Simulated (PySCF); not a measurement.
**The bond of GeSe, level by level**

Aim: find the lowest electronic state of GeSe, scan its bond at several levels of theory, and get bond length, wavenumber and dissociation energy from each curve.

Program: PySCF 2.14.0. Level of theory: Ge x2c-TZVPPall, Se x2c-TZVPPall, spin-free X2C with a Gaussian nucleus. These are calculated values, not measurements.

## (1) The job

Settings of the job:

```yaml
atoms: Ge, Se
charge: 0
basis: Ge x2c-TZVPPall, Se x2c-TZVPPall
Hamiltonian: spin-free X2C with a Gaussian nucleus
basis_functions: 96
electrons_treated: 66
masses_in_u: 73.9212, 79.9165
levels: PBE0, PBE, r²SCAN, BP86, B3LYP, r²SCANh, BLYP, LC-ωPBE, HF, MP2, SCS-MP2, CCSD, CCSD(T)
grid: 80 radial by 434 angular points
occupations: held fixed by the projection of orbital angular momentum
dissociation_limit: Ge + Se, each in its ground configuration
starting_distance_in_angstrom: 2.275
values_of_2S_to_try: 0, 2, 4
```

Command:

```bash
OMP_NUM_THREADS=2 python dia.py task.json out
```

After this run come: The PBE0 curve of the state that the search chose; Excited determinants; PBE (GGA); r²SCAN; BP86; B3LYP (global hybrid GGA); r²SCANh (hybrid meta-GGA); BLYP (GGA); LC-ωPBE; RHF (mean field); MP2 and coupled cluster.

What does the calculation give? Wanted: for each run, Re; ωe; De; μ.

**Answer**, as computed:

Lowest PBE0 solution found, without spin–orbit coupling: ¹Σ⁺ (singlet), closed shell. State 2 has its PBE0 minimum 2.32 eV higher. The other levels ran on the lowest alone.

```csv
level,Re (Å),ωe (cm⁻¹),De (eV),μ (D)
RHF,2.119,441,2.74,-2.48
RHF-MP2,2.136,415,5.22,n/a
RHF-SCS-MP2,2.139,414,5.05,n/a
RHF-CCSD,2.132,423,4.72,n/a
RHF-CCSD(T),2.147,405,5.04,n/a
PBE,2.162,390,5.42,-1.77
BLYP,2.180,376,5.28,-1.86
BP86,2.163,388,5.44,-1.80
r²SCAN,2.138,409,5.26,-1.77
r²SCANh,2.131,415,5.13,-1.83
B3LYP,2.152,400,5.09,-1.98
PBE0,2.135,415,5.08,-1.93
LC-ωPBE,2.098,448,4.63,-2.05
measured,2.134629,408.7,n/a,n/a
```

De is counted to Ge + Se in their ground configurations. A positive dipole means Ge(−)Se(+).

Measured values: Huber and Herzberg, Constants of Diatomic Molecules, 1979.

Differences from the measured constants:

```csv
level,Re (mÅ),ωe (%)
RHF,-16,+8.0
RHF-MP2,+1,+1.5
RHF-SCS-MP2,+4,+1.3
RHF-CCSD,-3,+3.5
RHF-CCSD(T),+12,-0.9
PBE,+27,-4.6
BLYP,+45,-8.0
BP86,+28,-5.1
r²SCAN,+3,0.0
r²SCANh,-4,+1.6
B3LYP,+17,-2.2
PBE0,0,+1.5
LC-ωPBE,-37,+9.6
```

**Reading.** Against the measured constants, the bond length is nearest at PBE0 (0 mÅ) and farthest at BLYP (+45 mÅ); the wavenumber is nearest at r²SCAN (0.0 %) and farthest at LC-ωPBE (+9.6 %). Hartree–Fock makes the bond too short and too stiff against this reference, as it mostly does. PBE has the long and soft bond that GGAs tend to give. Of the levels with a De here, RHF gives the least (2.74 eV) and BP86 the most (5.44 eV).

Correlated steps freeze 18 core orbitals.

**Sources of the measured values.**

From Huber and Herzberg, Constants of Diatomic Molecules, 1979, for the gas: bond length Re 2.13463 Å; harmonic wavenumber ωe 408.7 cm⁻¹.
